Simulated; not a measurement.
# BaTiO3: magnetic order and moments

The task, for BaTiO3: make a base run at the listed cell, then find which magnetic order is lowest, then follow the energy without spin against volume.

Method: DFT PBE+U, scalar-relativistic, plane waves, PAW.

### Step 1. The structure to begin with

Symmetry: R3m, No. 160, trigonal system. The conventional cell has a = 5.655 Å, b = 5.655 Å, c = 6.953 Å, α = 90.00°, β = 90.00°, γ = 120.00°. Ba (site symmetry 3m) has 12 O at 2.79 to 2.88 Å as nearest neighbours. Ti (site symmetry 3m) has 6 O at 1.88 to 2.14 Å as nearest neighbours. O (site symmetry m) is surrounded by 2 Ti at 1.88 to 2.14 Å.

Coordinates:

```
Ba Ti O
1.0
     2.82767    1.63255    2.31773
    -2.82767    1.63255    2.31773
     0.00000   -3.26511    2.31773
Ba Ti O
1 1 3
Direct
  0.00000 0.00000 0.00000
  0.51400 0.51400 0.51400
  0.49160 0.49160 0.98150
  0.49160 0.98150 0.49160
  0.98150 0.49160 0.49160
```

The structure comes from the Crystallography Open Database; it is used as listed.

### Step 2. A first look at the start

input.yaml reads:

```yaml
crystal:
  lattice:
    - [2.8276681575, 1.6325549719, 2.317731608]
    - [-2.8276681575, 1.6325549719, 2.317731608]
    - [0.0, -3.2651099438, 2.317731608]
  atoms:
    - { symbol: Ba, position: [0.0, 0.0, 0.0] }
    - { symbol: Ti, position: [0.514, 0.514, 0.514], spin: 1.0 }
    - { symbol: O, position: [0.4916, 0.4916, 0.9815] }
    - { symbol: O, position: [0.4916, 0.9815, 0.4916] }
    - { symbol: O, position: [0.9815, 0.4916, 0.4916] }
basis:
  ecutwfc: 420
kpoints:
  mp_grid: { grid: [6, 6, 6] }
hamiltonian:
  xc: pbe
  hubbard: { sites: [{ species: Ti, l: d, u_eff: 4.0 }] }
scf:
  occupations: { method: gaussian, width: 0.1 }
output:
  forces: true
  stress: true
  eigenvalues: true
  populations: true
magnetization:
  spin_polarized: true
```

Command:

```sh
dft run input.yaml --threads 1 --pin off --max-ram 2560MiB --backend cpu --events-out ev --progress --plain --runs-dir out
```

Log, cut to the lines that bear on the results:

```text
Warning: RAYON_NUM_THREADS=1 ignored (pool sized by the plan → 1); use --threads N
Ba: projections on atomic orbitals take those of the free atom [Kr 4d10] 5s2 5p6 6s2, of charge +0.00 (hamiltonian.pseudopotentials.projection_atoms); the dataset's partial waves leave at most 9.7e-6 of an orbital's norm unspanned inside its sphere
Ti: projections on atomic orbitals take those of the free atom [Ne] 3s2 3p6 3d2 4s2, of charge +0.00 (hamiltonian.pseudopotentials.projection_atoms); the dataset's partial waves leave at most 4.1e-7 of an orbital's norm unspanned inside its sphere
O: projections on atomic orbitals take those of the free atom [He] 2s2 2p4, of charge +0.00 (hamiltonian.pseudopotentials.projection_atoms); the dataset's partial waves leave at most 1.9e-8 of an orbital's norm unspanned inside its sphere
[...]
Pseudopotentials: kind: paw
Pseudopotential: Ba, paw, valence charge 10, recommended cutoff 420 eV (normal), Ba.paw
Pseudopotential: Ti, paw, valence charge 12, recommended cutoff 420 eV (normal), Ti.paw
Pseudopotential: O, paw, valence charge 6, recommended cutoff 420 eV (normal), O.paw
Functional definition: PBE
[...]
Crystal: 5 atoms, lattice volume = 64.196 Å³
Basis set: ecut = 420 eV, 1237 PW (Γ), exchange–correlation on 54×54×54 points (8 copies of the dense FFT grid, shifted against one another)
Bands: 26, of which v1, the nominal top of the filled ones, is band 20 counted from 1 (19 counted from 0)
Symmetry: 6 space group operations
Space group: R3m (ITA 160), of the structure as read, at distance tolerance 4.0e-5 Å
[...]
WARN: the starting moments were not kept: the SCF closed with an absolute magnetisation of 2.3e-6 μB, where they sum to 1 μB in size (1 site). That is at most 0.1 of that sum. Measured as dr2_m measures the in/out step, that magnetisation stands 1.1e-12 eV from none, at or under the [...]
SCF converged after 15 iterations
Magnetization: 0.0000 μB (20.0000 up, 20.0000 down)
Absolute magnetization: 0.0000 μB (∫|ρ↑−ρ↓|, with the PAW one-centre terms)
Spin contamination: 0.0000 ħ² per cell (⟨S²⟩ above its minimum at these occupations)
Per-site moments (μB) at R_I (Å): [(1.0135096018178148e-8, 1.150077646703902), (1.1052056472678706e-7, 0.7737503776574036), (-1.1432886750579851e-7, 0.7737503776574036), (-1.1432886742867285e-7, 0.7737503776574038), (-1.143288674396389e-7, 0.7737503776574038)]
Free energy (F): -10156.081083 eV
[...]
E sigma→0 (E₀):  -10156.081083 eV
Fermi energy:    11.811479 eV
[...]
--- Forces (eV/Å), atoms counted from 1 ---
  atom   1  Ba     0.00000000    -0.00000000     0.11377270
  atom   2  Ti    -0.00000000     0.00000000    -0.49604428
  atom   3  O      0.00000000    -0.33570269     0.12742476
  atom   4  O     -0.29072706     0.16785134     0.12742476
  atom   5  O      0.29072706     0.16785134     0.12742476
[...]
--- Stress (GPa, compression-positive) ---
        6.512903      -0.000000       0.000000
       -0.000000       6.512903      -0.000000
        0.000000      -0.000000       6.175758
  P = ⅓ Tr σ = 6.4005 GPa (64.005 kbar)
--- Band table (eV; the first three rows and the last of 64) ---
[... band rows left out ...]
[...]
Occupation matrices written to <dir>
--- Löwdin populations: 5 sites ---
  site symbol       q [e]    m [muB]
     0     Ba      8.2291     0.0000
     1     Ti     10.6510     0.0000
     2      O      6.9150    -0.0000
     3      O      6.9150    -0.0000
     4      O      6.9150    -0.0000
  spilling = 0.009370 (of n_electrons = 40.000000)
```

Wall time 23 s (1 thread of Intel Xeon Platinum 8259CL at 2.50GHz (Skylake/Cascade Lake), shared host); peak memory 0.51 GiB.

Per atom:

```csv
atom,Löwdin electrons
Ba1,8.23
Ti2,10.65
O3,6.92
O4,6.92
O5,6.92
```

The Löwdin counts miss 0.37 of the 40 electrons, which the atomic orbitals do not span, so they are no charges.

Read-out: pressure 6.4 GPa, largest force 0.50 eV/Å, gap on this mesh 2.80 eV.

### Step 3. The base run

Changes to input.yaml since step 2:

```diff
@@ -7,3 +7,3 @@
     - { symbol: Ba, position: [0.0, 0.0, 0.0] }
-    - { symbol: Ti, position: [0.514, 0.514, 0.514], spin: 1.0 }
+    - { symbol: Ti, position: [0.514, 0.514, 0.514] }
     - { symbol: O, position: [0.4916, 0.4916, 0.9815] }
@@ -19,3 +19,3 @@
 scf:
-  occupations: { method: gaussian, width: 0.1 }
+  occupations: { method: gaussian, width: 0.02 }
 output:
@@ -25,3 +25,5 @@
   populations: true
-magnetization:
-  spin_polarized: true
+  write_density: true
+  write_potential: true
+  elf: true
+  volumetric_format: npy
```

Command:

```sh
dft run input.yaml --threads 1 --pin off --max-ram 2560MiB --backend cpu --events-out ev --progress --plain --runs-dir out
```

Log, cut to the lines that bear on the results:

```text
Warning: RAYON_NUM_THREADS=1 ignored (pool sized by the plan → 1); use --threads N
Ba: projections on atomic orbitals take those of the free atom [Kr 4d10] 5s2 5p6 6s2, of charge +0.00 (hamiltonian.pseudopotentials.projection_atoms); the dataset's partial waves leave at most 9.7e-6 of an orbital's norm unspanned inside its sphere
Ti: projections on atomic orbitals take those of the free atom [Ne] 3s2 3p6 3d2 4s2, of charge +0.00 (hamiltonian.pseudopotentials.projection_atoms); the dataset's partial waves leave at most 4.1e-7 of an orbital's norm unspanned inside its sphere
O: projections on atomic orbitals take those of the free atom [He] 2s2 2p4, of charge +0.00 (hamiltonian.pseudopotentials.projection_atoms); the dataset's partial waves leave at most 1.9e-8 of an orbital's norm unspanned inside its sphere
[...]
[... 1 set-up line as earlier in the session ...]
[...]
SCF converged after 8 iterations
Free energy (F): -10156.081083 eV
[...]
E sigma→0 (E₀):  -10156.081083 eV
Fermi energy:    11.812449 eV
[...]
--- Forces (eV/Å), atoms counted from 1 ---
  atom   1  Ba     0.00000000    -0.00000000     0.11372032
  atom   2  Ti    -0.00000000     0.00000000    -0.49582383
  atom   3  O      0.00000000    -0.33559575     0.12735101
  atom   4  O     -0.29063445     0.16779788     0.12735101
  atom   5  O      0.29063445     0.16779788     0.12735101
[...]
--- Stress (GPa, compression-positive) ---
        6.512677      -0.000000       0.000000
       -0.000000       6.512677      -0.000000
        0.000000      -0.000000       6.175694
  P = ⅓ Tr σ = 6.4003 GPa (64.003 kbar)
--- Band table (eV; the first three rows and the last of 32) ---
[... band rows left out ...]
[...]
Occupation matrices written to <dir>
--- Löwdin populations: 5 sites ---
  site symbol       q [e]
     0     Ba      8.2291
     1     Ti     10.6510
     2      O      6.9150
     3      O      6.9150
     4      O      6.9150
  spilling = 0.009370 (of n_electrons = 40.000000)
```

It took 11 s on 1 thread of Intel Xeon Platinum 8259CL at 2.50GHz (Skylake/Cascade Lake), shared host; peak memory 0.46 GiB.

By site:

```csv
atom,Löwdin electrons
Ba1,8.23
Ti2,10.65
O3,6.92
O4,6.92
O5,6.92
```

The Löwdin counts miss 0.37 of the 40 electrons, which the atomic orbitals do not span, so they are no charges.

The maps below are laid out on this run's own conventional cell (a, b, c = 5.655, 5.655, 6.953 Å).

Density in a lattice plane of the grid's cell (edges 5.66 and 6.95 Å, at 0.000 of the third edge), which holds Ba and Ti and O.

Ten even steps from '0' (0.04 e/Å³) to '9' (9.95 e/Å³):
```
01100000146410000011
11100000011100000011
00000000000000000000
00000000000000000000
00000000000000000000
00000000000000000000
00000000000000000000
32000000000000000002
97300000000000000037
98300000000000000038
64100000000000000014
10000000000000000000
00000000000000000000
00000000000000000000
00000000000000000000
00000000000000000000
00000000000000000000
11100000000000000011
01100000123210000011
00110000257520000110
```
Columns run along the first of these edges and rows up along the second, over one cell in 20 and 20 even steps from the bottom left corner. Atoms in the plane (fractional): Ba at (0.00, 0.00), Ti at (0.00, 0.51), O at (0.50, 0.99).

ELF in the same plane.

Ten even steps from '0' (0.00) to '9' (0.87):
```
14997127986897217994
89983015899985103899
98730001467641000378
22101110011100111012
00135642000002465310
00258874100014788520
11158885100015888511
65326774100014776235
25622442000002442265
03730000000000000373
67611111000001111167
43114653100013564113
00147875100015787410
00257885200025887520
00136764100014676310
21001321000001231001
88630000134310000368
89983003688863003899
14997116998996117994
00798127963697218970
```
Columns run along the first of these edges and rows up along the second, over one cell in 20 and 20 even steps from the bottom left corner. Atoms in the plane (fractional): Ba at (0.00, 0.00), Ti at (0.00, 0.51), O at (0.50, 0.99).

Both are smooth fields of the valence electrons: close to the nuclei they are not physical.

Outside the cores ELF peaks at 0.83 in the shell around O, 0.6 Å from O; 0.83 beside O, off the lines to its neighbours, 0.7 Å from O.

Result: -2031.2162 eV/atom at zero smearing, pressure 6.40 GPa, largest force 0.496 eV/Å and a gap of 2.80 eV on the mesh.

### Step 4. Start: large parallel starting moments

Changes to input.yaml since step 3:

```diff
@@ -7,3 +7,3 @@
     - { symbol: Ba, position: [0.0, 0.0, 0.0] }
-    - { symbol: Ti, position: [0.514, 0.514, 0.514] }
+    - { symbol: Ti, position: [0.514, 0.514, 0.514], spin: 2.5 }
     - { symbol: O, position: [0.4916, 0.4916, 0.9815] }
@@ -25,5 +25,3 @@
   populations: true
-  write_density: true
-  write_potential: true
-  elf: true
-  volumetric_format: npy
+magnetization:
+  spin_polarized: true
```

Command:

```sh
dft run input.yaml --threads 1 --pin off --max-ram 2560MiB --backend cpu --events-out ev --progress --plain --runs-dir out
```

Log, cut to the lines that bear on the results:

```text
Warning: where an SCF of this run starts from atoms to list the orders of its open shells, Ti (site 1, from 0) starts with 2.00 μB on its 3d shell, in the place of the 2.50 μB that the deck gives it: its open shells can hold no more by Hund's first rule. To start from spheres of the given [...]
Warning: RAYON_NUM_THREADS=1 ignored (pool sized by the plan → 1); use --threads N
Ba: projections on atomic orbitals take those of the free atom [Kr 4d10] 5s2 5p6 6s2, of charge +0.00 (hamiltonian.pseudopotentials.projection_atoms); the dataset's partial waves leave at most 9.7e-6 of an orbital's norm unspanned inside its sphere
Ti: projections on atomic orbitals take those of the free atom [Ne] 3s2 3p6 3d2 4s2, of charge +0.00 (hamiltonian.pseudopotentials.projection_atoms); the dataset's partial waves leave at most 4.1e-7 of an orbital's norm unspanned inside its sphere
O: projections on atomic orbitals take those of the free atom [He] 2s2 2p4, of charge +0.00 (hamiltonian.pseudopotentials.projection_atoms); the dataset's partial waves leave at most 1.9e-8 of an orbital's norm unspanned inside its sphere
[...]
[... 1 set-up line as earlier in the session ...]
[...]
WARN: the starting moments were not kept: the SCF closed with an absolute magnetisation of 4.7e-6 μB, where they sum to 2.5 μB in size (1 site). That is at most 0.1 of that sum. Measured as dr2_m measures the in/out step, that magnetisation stands 4.4e-12 eV from none, at or under the [...]
Per-site moments (μB) at R_I (Å): [(4.4905047404308085e-8, 1.150077646703902), (5.393707824387069e-7, 0.7737503776574036), (-4.921686174941717e-7, 0.7737503776574036), (-4.921686177113048e-7, 0.7737503776574038), (-4.92168617691495e-7, 0.7737503776574038)]
Free energy (F): -10156.081083 eV
[...]
E sigma→0 (E₀):  -10156.081083 eV
Fermi energy:    11.812577 eV
[...]
--- Forces (eV/Å), atoms counted from 1 ---
  atom   1  Ba     0.00000000    -0.00000000     0.11376919
  atom   2  Ti    -0.00000000     0.00000000    -0.49602611
  atom   3  O      0.00000000    -0.33569551     0.12741821
  atom   4  O     -0.29072084     0.16784775     0.12741821
  atom   5  O      0.29072084     0.16784775     0.12741821
[...]
--- Stress (GPa, compression-positive) ---
        6.512914      -0.000000       0.000000
       -0.000000       6.512914      -0.000000
        0.000000      -0.000000       6.175774
  P = ⅓ Tr σ = 6.4005 GPa (64.005 kbar)
--- Band table (eV; the first three rows and the last of 64) ---
[... band rows left out ...]
[...]
Occupation matrices written to <dir>
--- Löwdin populations: 5 sites ---
  site symbol       q [e]    m [muB]
     0     Ba      8.2291     0.0000
     1     Ti     10.6510     0.0000
     2      O      6.9150    -0.0000
     3      O      6.9150    -0.0000
     4      O      6.9150    -0.0000
  spilling = 0.009370 (of n_electrons = 40.000000)
```

Run time: 54 s. Hardware: 1 thread of Intel Xeon Platinum 8259CL at 2.50GHz (Skylake/Cascade Lake), shared host; peak memory 0.75 GiB.

Result: -2031.2162 eV/atom at zero smearing, pressure 6.40 GPa, largest force 0.496 eV/Å and a gap of 2.80 eV on the mesh. The moments have vanished. The log warns that the starting moments were lost.

### Step 5. Start: antiferromagnetic, doubled cell, propagation vector (0, 0, 1/2)

input.yaml reads:

```yaml
crystal:
  lattice:
    - [2.8276681575, 1.6325549719, 2.317731608]
    - [-2.8276681575, 1.6325549719, 2.317731608]
    - [0.0, -6.5302198876, 4.635463216]
  atoms:
    - { symbol: Ba, position: [0.0, 0.0, 0.0] }
    - { symbol: Ti, position: [0.514, 0.514, 0.257], spin: 1.0 }
    - { symbol: O, position: [0.4916, 0.4916, 0.49075] }
    - { symbol: O, position: [0.4916, 0.9815, 0.2458] }
    - { symbol: O, position: [0.9815, 0.4916, 0.2458] }
    - { symbol: Ba, position: [0.0, 0.0, 0.5] }
    - { symbol: Ti, position: [0.514, 0.514, 0.757], spin: -1.0 }
    - { symbol: O, position: [0.4916, 0.4916, 0.99075] }
    - { symbol: O, position: [0.4916, 0.9815, 0.7458] }
    - { symbol: O, position: [0.9815, 0.4916, 0.7458] }
basis:
  ecutwfc: 420
kpoints:
  mp_grid: { grid: [6, 6, 3] }
hamiltonian:
  xc: pbe
  hubbard: { sites: [{ species: Ti, l: d, u_eff: 4.0 }] }
scf:
  occupations: { method: gaussian, width: 0.02 }
output:
  forces: true
  stress: true
  eigenvalues: true
  populations: true
magnetization:
  spin_polarized: true
```

Command:

```sh
dft run input.yaml --threads 1 --pin off --max-ram 2560MiB --backend cpu --events-out ev --progress --plain --runs-dir out
```

Log, cut to the lines that bear on the results:

```text
Warning: RAYON_NUM_THREADS=1 ignored (pool sized by the plan → 1); use --threads N
Ba: projections on atomic orbitals take those of the free atom [Kr 4d10] 5s2 5p6 6s2, of charge +0.00 (hamiltonian.pseudopotentials.projection_atoms); the dataset's partial waves leave at most 9.7e-6 of an orbital's norm unspanned inside its sphere
Ti: projections on atomic orbitals take those of the free atom [Ne] 3s2 3p6 3d2 4s2, of charge +0.00 (hamiltonian.pseudopotentials.projection_atoms); the dataset's partial waves leave at most 4.1e-7 of an orbital's norm unspanned inside its sphere
O: projections on atomic orbitals take those of the free atom [He] 2s2 2p4, of charge +0.00 (hamiltonian.pseudopotentials.projection_atoms); the dataset's partial waves leave at most 1.9e-8 of an orbital's norm unspanned inside its sphere
[...]
[... 3 set-up lines as earlier in the session ...]
[...]
WARN: the starting moments were not kept: the SCF closed with an absolute magnetisation of 4.4e-6 μB, where they sum to 2 μB in size (2 sites). That is at most 0.1 of that sum. Measured as dr2_m measures the in/out step, that magnetisation stands 2.4e-12 eV from none, at or under the [...]
  atom   2  Ti     0.00000000     0.00000006    -0.49603942
  atom   3  O      0.00000000    -0.33570088     0.12742315
  atom   4  O     -0.29072558     0.16785049     0.12742318
  atom   5  O      0.29072558     0.16785049     0.12742318
  atom   6  Ba     0.00000000     0.00000000     0.11377185
  atom   7  Ti     0.00000000     0.00000006    -0.49603942
  atom   8  O      0.00000000    -0.33570088     0.12742315
[...]
--- Stress (GPa, compression-positive) ---
        6.512903       0.000000       0.000000
        0.000000       6.512902       0.000001
        0.000000       0.000001       6.175759
  P = ⅓ Tr σ = 6.4005 GPa (64.005 kbar)
--- Band table (eV; the first three rows and the last of 68) ---
[...]
Occupation matrices written to <dir>
--- Löwdin populations: 10 sites ---
  site symbol       q [e]    m [muB]
     0     Ba      8.2291     0.0000
     1     Ti     10.6510    -0.0000
     2      O      6.9150     0.0000
     3      O      6.9150    -0.0000
     4      O      6.9150    -0.0000
     5     Ba      8.2291    -0.0000
     6     Ti     10.6510     0.0000
     7      O      6.9150    -0.0000
     8      O      6.9150     0.0000
     9      O      6.9150     0.0000
  spilling = 0.009370 (of n_electrons = 80.000000)
```

Run time: 1.7 min. Hardware: 1 thread of Intel Xeon Platinum 8259CL at 2.50GHz (Skylake/Cascade Lake), shared host; peak memory 0.8 GiB.

Result: -2031.2162 eV/atom at zero smearing, pressure 6.40 GPa, largest force 0.496 eV/Å and a gap of 2.80 eV on the mesh. The moments have vanished. The log warns that the starting moments were lost.

### Step 6. The magnetic starts in order of energy

All runs keep the base geometry. A propagation vector, in units of the reciprocal vectors, doubles the cell. Energies are extrapolated to zero smearing. Site moments are spin moments in atom-centred spheres that scale with the neighbour distance.

```csv
start,ends,energy above the lowest (meV/atom),site moments (μB),gap on the mesh (eV),pressure (GPa),CPU time
no spin,non-magnetic (imposed),0.00,none,2.80,6.4,11 s
large parallel starting moments,non-magnetic,0.00,none over 0.05,2.80,6.4,55 s
"antiferromagnetic, doubled cell, propagation vector (0, 0, 1/2)",non-magnetic,0.00,none over 0.05,2.80,6.4,1.7 min
```

(Part 1 of 2 ends here.)
